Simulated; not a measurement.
# C₂H₆O₂Si: a spread of methods and bases, part 2 of 2

Gaussian basis; the settings change from run to run.

## 8. HSE06/6-31G*

Set apart from the defaults: finite nuclei, D3(BJ) dispersion.

Input file in.yaml:

```yaml
crystal:
  periodic: [false, false, false]
  atoms:
    - {symbol: O, position_ang: [-1.667991, -0.381341, 1.581450]}
    - {symbol: C, position_ang: [-0.525104, -0.066373, 1.356644]}
    - {symbol: C, position_ang: [0.202220, -0.580046, 0.169715]}
    - {symbol: O, position_ang: [-0.547140, -1.538201, -0.521874]}
    - {symbol: Si, position_ang: [0.621490, 0.852135, -1.034901]}
    - {symbol: H, position_ang: [0.027656, 0.628123, 2.017967]}
    - {symbol: H, position_ang: [1.161658, -0.994473, 0.520110]}
    - {symbol: H, position_ang: [-1.396837, -1.583961, -0.053455]}
    - {symbol: H, position_ang: [1.349972, 0.267584, -2.184799]}
    - {symbol: H, position_ang: [-0.643864, 1.485121, -1.478712]}
    - {symbol: H, position_ang: [1.483339, 1.854433, -0.351643]}
basis:
  gaussian: {orbitals: "6-31G*", nuclear_model: gaussian}
hamiltonian: {xc: {name: HSE06}, dispersion: d3bj}
output: {forces: true}
```

Run with:

```sh
> dft run in.yaml --threads 4 --pin off --events-out ev --progress --plain --max-ram 10444MiB
```

Log:

```text
Functional definition: HSE06
  name "HSE06"
  cite "Heyd, Scuseria & Ernzerhof, J. Chem. Phys. 118, 8207 (2003) doi:10.1063/1.1564060"
  cite "Krukau, Vydrov, Izmaylov & Scuseria, J. Chem. Phys. 125, 224106 (2006) doi:10.1063/1.2404663"
  cite "Heyd & Scuseria, J. Chem. Phys. 120, 7274 (2004) doi:10.1063/1.1668634"
  cite "Ernzerhof & Perdew, J. Chem. Phys. 109, 3313 (1998) doi:10.1063/1.476928"
  cite "Perdew, Burke & Ernzerhof, Phys. Rev. Lett. 77, 3865 (1996) doi:10.1103/PhysRevLett.77.3865"
  parent pbe
  parameter a = 0.25
  parameter omega = 0.11/bohr
  # The whole range is PBE's own exchange, as in plane waves. The composition of these papers is wPBEh.
  exchange = pbe_x - a*pbe_x_sr(omega) + a*exact_x_sr(omega)
  correlation = pbe_c
901 factors; integrals over basis functions are off by at most 9.4e-4 eV
120 factors; integrals over basis functions are off by at most 3.4e-7 eV
mean field evaluation 1: about -14126.2572 eV, gradient 5.0e1 eV
mean field evaluation 2: about -14118.5961 eV, gradient 8.1e1 eV
mean field evaluation 4: about -14130.8421 eV, gradient 4.8e0 eV
mean field evaluation 8: about -14131.1889 eV, gradient 3.9e-1 eV
mean field evaluation 16: about -14131.1893 eV, gradient 6.0e-5 eV
mean field -14131.18930699 eV, -519.3116285676 hartree, gradient 1.8e-5 eV, S^2 0.000000; 0 other end points of the search recorded, 0 dependent functions left out
the calculation of the forces begins
reference -14131.18933713 eV, -519.3116296752 hartree; 24, 24 occupied and 67, 67 virtual orbitals, 901 factors
Total energy: -14131.34081439 eV, -519.3171963621 hartree
Atom 0 at    -1.667991    -0.381341     1.581450 Å, force    -0.620154    -0.176972     0.086916 eV/Å
Atom 1 at    -0.525104    -0.066373     1.356644 Å, force     0.451803     0.216952     0.028962 eV/Å
Atom 2 at     0.202220    -0.580046     0.169715 Å, force     0.135441    -0.053326    -0.077664 eV/Å
Atom 3 at    -0.547140    -1.538201    -0.521874 Å, force     0.151798    -0.078766    -0.188969 eV/Å
Atom 4 at     0.621490     0.852135    -1.034901 Å, force    -0.049063    -0.026784     0.003451 eV/Å
Atom 5 at     0.027656     0.628123     2.017967 Å, force     0.035009     0.042726     0.046759 eV/Å
Atom 6 at     1.161658    -0.994473     0.520110 Å, force     0.063379    -0.053410     0.023078 eV/Å
Atom 7 at    -1.396837    -1.583961    -0.053455 Å, force    -0.199043     0.031917     0.140412 eV/Å
Atom 8 at     1.349972     0.267584    -2.184799 Å, force     0.020790    -0.003275    -0.052565 eV/Å
Atom 9 at    -0.643864     1.485121    -1.478712 Å, force    -0.034858     0.034250    -0.026355 eV/Å
Atom 10 at     1.483339     1.854433    -0.351643 Å, force     0.044899     0.066687     0.015974 eV/Å
Dipole moment:     0.375040     0.224187     0.104232 e Å
```

Wall time 1.3 s (4 threads of Intel Xeon at 2.80GHz, shared host).

Largest force 0.651 eV/Å, dipole 2.16 D.

## 9. PBE/def2-SVP

Set apart from the defaults: charge +1, multiplicity 2, D4 dispersion.

Changes to in.yaml since step 8:

```diff
@@ -15,4 +15,6 @@
 basis:
-  gaussian: {orbitals: "6-31G*", nuclear_model: gaussian}
-hamiltonian: {xc: {name: HSE06}, dispersion: d3bj}
+  gaussian: {orbitals: def2-SVP}
+total_charge: 1
+magnetization: {spin_polarized: true, initial_magnetization: 1}
+hamiltonian: {xc: {name: PBE}, dispersion: d4}
 output: {forces: true}
```

Same command.

Log:

```text
Functional definition: PBE
  name "PBE"
  cite "Perdew, Burke & Ernzerhof, Phys. Rev. Lett. 77, 3865 (1996) doi:10.1103/PhysRevLett.77.3865"
  parent pbe
  parameter kappa = 0.804
  parameter beta = 0.06672455060314922
  exchange = pbe_x(kappa = kappa, mu = beta*pi^2/3)
  correlation = pbe_c(beta = beta)
1146 factors; their error is unknown
mean field evaluation 1: about -14094.5361 eV, gradient 6.3e1 eV
mean field evaluation 2: about -13709.1510 eV, gradient 2.2e2 eV
mean field evaluation 4: about -14101.9646 eV, gradient 5.1e1 eV
mean field evaluation 8: about -14114.5222 eV, gradient 7.1e0 eV
mean field evaluation 16: about -14114.7864 eV, gradient 1.6e-1 eV
mean field evaluation 32: about -14114.5124 eV, gradient 8.7e-1 eV
mean field -14114.78650177 eV, -518.7088365941 hartree, gradient 8.6e-5 eV, S^2 0.753159; 3 other end points of the search recorded, 0 dependent functions left out
the calculation of the forces begins
reference -14114.78653443 eV, -518.7088377945 hartree; 24, 23 occupied and 80, 81 virtual orbitals, 1146 factors
Total energy: -14114.97653028 eV, -518.7158200131 hartree
Atom 0 at    -1.667991    -0.381341     1.581450 Å, force    -0.491724    -0.149002     0.031995 eV/Å
Atom 1 at    -0.525104    -0.066373     1.356644 Å, force    -0.326569     0.804715     0.501022 eV/Å
Atom 2 at     0.202220    -0.580046     0.169715 Å, force    -0.949822    -1.853387     0.126290 eV/Å
Atom 3 at    -0.547140    -1.538201    -0.521874 Å, force     1.669746     0.208248     0.226654 eV/Å
Atom 4 at     0.621490     0.852135    -1.034901 Å, force     0.300998     1.577379    -1.503404 eV/Å
Atom 5 at     0.027656     0.628123     2.017967 Å, force     0.354742     0.231942     0.480666 eV/Å
Atom 6 at     1.161658    -0.994473     0.520110 Å, force     0.850594    -0.212111    -0.426937 eV/Å
Atom 7 at    -1.396837    -1.583961    -0.053455 Å, force    -1.251504    -0.038815    -0.058720 eV/Å
Atom 8 at     1.349972     0.267584    -2.184799 Å, force     0.079987    -0.439646    -0.044230 eV/Å
Atom 9 at    -0.643864     1.485121    -1.478712 Å, force    -0.330065    -0.077962     0.112110 eV/Å
Atom 10 at     1.483339     1.854433    -0.351643 Å, force     0.093617    -0.051361     0.554555 eV/Å
Dipole moment:     0.321789     0.100114     0.210711 e Å
```

Wall time 2.9 s (4 threads of Intel Xeon at 2.80GHz, shared host).

Largest force 2.200 eV/Å, ⟨S²⟩ 0.753.

## 10. PBE0/x2c-TZVPPall

Set apart from the defaults: charge +1, multiplicity 2, coordinates scaled by 1.25, a grid of angular degree 47, a point charge of 2.00 e beside it, D3(BJ) dispersion, the search for lower states set to off.

Input file in.yaml:

```yaml
crystal:
  periodic: [false, false, false]
  atoms:
    - {symbol: O, position_ang: [-2.084989, -0.476677, 1.976813]}
    - {symbol: C, position_ang: [-0.656380, -0.082966, 1.695805]}
    - {symbol: C, position_ang: [0.252775, -0.725057, 0.212144]}
    - {symbol: O, position_ang: [-0.683925, -1.922751, -0.652342]}
    - {symbol: Si, position_ang: [0.776863, 1.065168, -1.293627]}
    - {symbol: H, position_ang: [0.034570, 0.785153, 2.522459]}
    - {symbol: H, position_ang: [1.452072, -1.243091, 0.650138]}
    - {symbol: H, position_ang: [-1.746046, -1.979951, -0.066819]}
    - {symbol: H, position_ang: [1.687465, 0.334480, -2.730999]}
    - {symbol: H, position_ang: [-0.804830, 1.856401, -1.848391]}
    - {symbol: H, position_ang: [1.854174, 2.318042, -0.439553]}
basis:
  gaussian: {orbitals: x2c-TZVPPall, final_grid: {core_spheres: 20, valence_spheres: 16, degree: 47}, point_charges: [{charge: 2.00, position_ang: [5.185, 0.988, -0.048]}]}
total_charge: 1
magnetization: {spin_polarized: true, initial_magnetization: 1}
hamiltonian: {xc: {name: PBE0}, dispersion: d3bj}
scf: {lower_state_search: off}
```

Same command.

Log:

```text
Functional definition: PBE0
  name "PBE0"
  cite "Adamo & Barone, J. Chem. Phys. 110, 6158 (1999) doi:10.1063/1.478522"
  cite "Perdew, Burke & Ernzerhof, Phys. Rev. Lett. 77, 3865 (1996) doi:10.1103/PhysRevLett.77.3865"
  parent pbe
  parameter a = 0.25
  parameter kappa = 0.804
  parameter beta = 0.06672455060314922
  exchange = (1 - a)*pbe_x(kappa = kappa, mu = beta*pi^2/3) + a*exact_x
  correlation = pbe_c(beta = beta)
these checks for a lower state are left out or cut short: stability, starts, cluster_reference, orbital_swaps, neighbouring_geometries, increment
1318 factors; their error is unknown
mean field evaluation 1: about -14109.0698 eV, gradient 6.5e1 eV
mean field evaluation 2: about -13644.0419 eV, gradient 2.1e2 eV
mean field evaluation 4: about -14115.2256 eV, gradient 5.1e1 eV
mean field evaluation 8: about -14129.3087 eV, gradient 1.2e1 eV
mean field evaluation 16: about -14130.2173 eV, gradient 5.0e-2 eV
mean field evaluation 32: about -14130.2298 eV, gradient 5.9e-3 eV
mean field -14130.22978784 eV, -519.2763668892 hartree, gradient 6.6e-6 eV, S^2 0.781693; 0 other end points of the search recorded, 0 dependent functions left out
reference -14130.22982243 eV, -519.2763681604 hartree; 24, 23 occupied and 226, 227 virtual orbitals, 1318 factors
Total energy: -14130.44346781 eV, -519.2842194835 hartree
Relativity: scalar
Checks for a lower state left out: stability, starts, cluster_reference, orbital_swaps, neighbouring_geometries, increment
```

Wall time 6 s (4 threads of Intel Xeon at 2.80GHz, shared host); peak memory 0.72 GiB.

⟨S²⟩ 0.782.

## 11. The runs in one table

| level | charge | multiplicity | geometry | functions | energy (eV) | time |
| --- | --- | --- | --- | --- | --- | --- |
| wB97/def2-SVP | 0 | 3 | relaxed | 104 | -14129.895 | 6 s |
| BHLYP/aug-cc-pVTZ | 0 | 1 | relaxed | 372 | -14160.269 | 14 s |
| CCSD/aug-cc-pVDZ | 0 | 1 | shaken | 173 | -14114.807 | 2.4 min |
| B3LYP5/6-31G | 0 | 1 | relaxed | 61 | -14134.574 | 1 s |
| r2SCAN50/cc-pVDZ | 0 | 1 | relaxed, point charge | 104 | -14137.168 | 2.2 s |
| revPBE/cc-pVTZ-DK | 0 | 1 | shaken | 238 | -14152.566 | 2.3 s |
| HSE06/6-31G* | 0 | 1 | relaxed | 91 | -14131.341 | 1.3 s |
| PBE/def2-SVP | 1 | 2 | relaxed | 104 | -14114.977 | 2.9 s |
| PBE0/x2c-TZVPPall | 1 | 2 | scaled, point charge | 250 | -14130.443 | 6 s |

## 12. Summary of results

What follows sums up all 2 parts.

```
                                         quantity                      value
                                             runs                          9
                                         quickest          B3LYP5/6-31G, 1 s
                                          slowest  CCSD/aug-cc-pVDZ, 2.4 min
spread of total energies, same state and geometry                    28.9 eV
                  dipole, same state and geometry             2.16 to 2.56 D
```

Run time spans a factor of 144, from B3LYP5/6-31G to CCSD/aug-cc-pVDZ. The jobs differ in tasks and options as well as level. Total energies at one charge and spin differ by 29 eV between levels, so only differences within one level mean anything. Some of these runs are scalar-relativistic and others not, which shifts the totals of all-electron atoms past neon by eV; core potentials, where a basis has them, take the core out of the total altogether. At the PBE0-D4/def2-TZVP geometry and in the same state, runs without warnings or point charges leave forces up to 3.00 eV/Å (B3LYP5/6-31G), against 41.0 eV/Å where the atoms were moved. At that geometry and state the dipole changes by 19 % between the lowest and highest value.
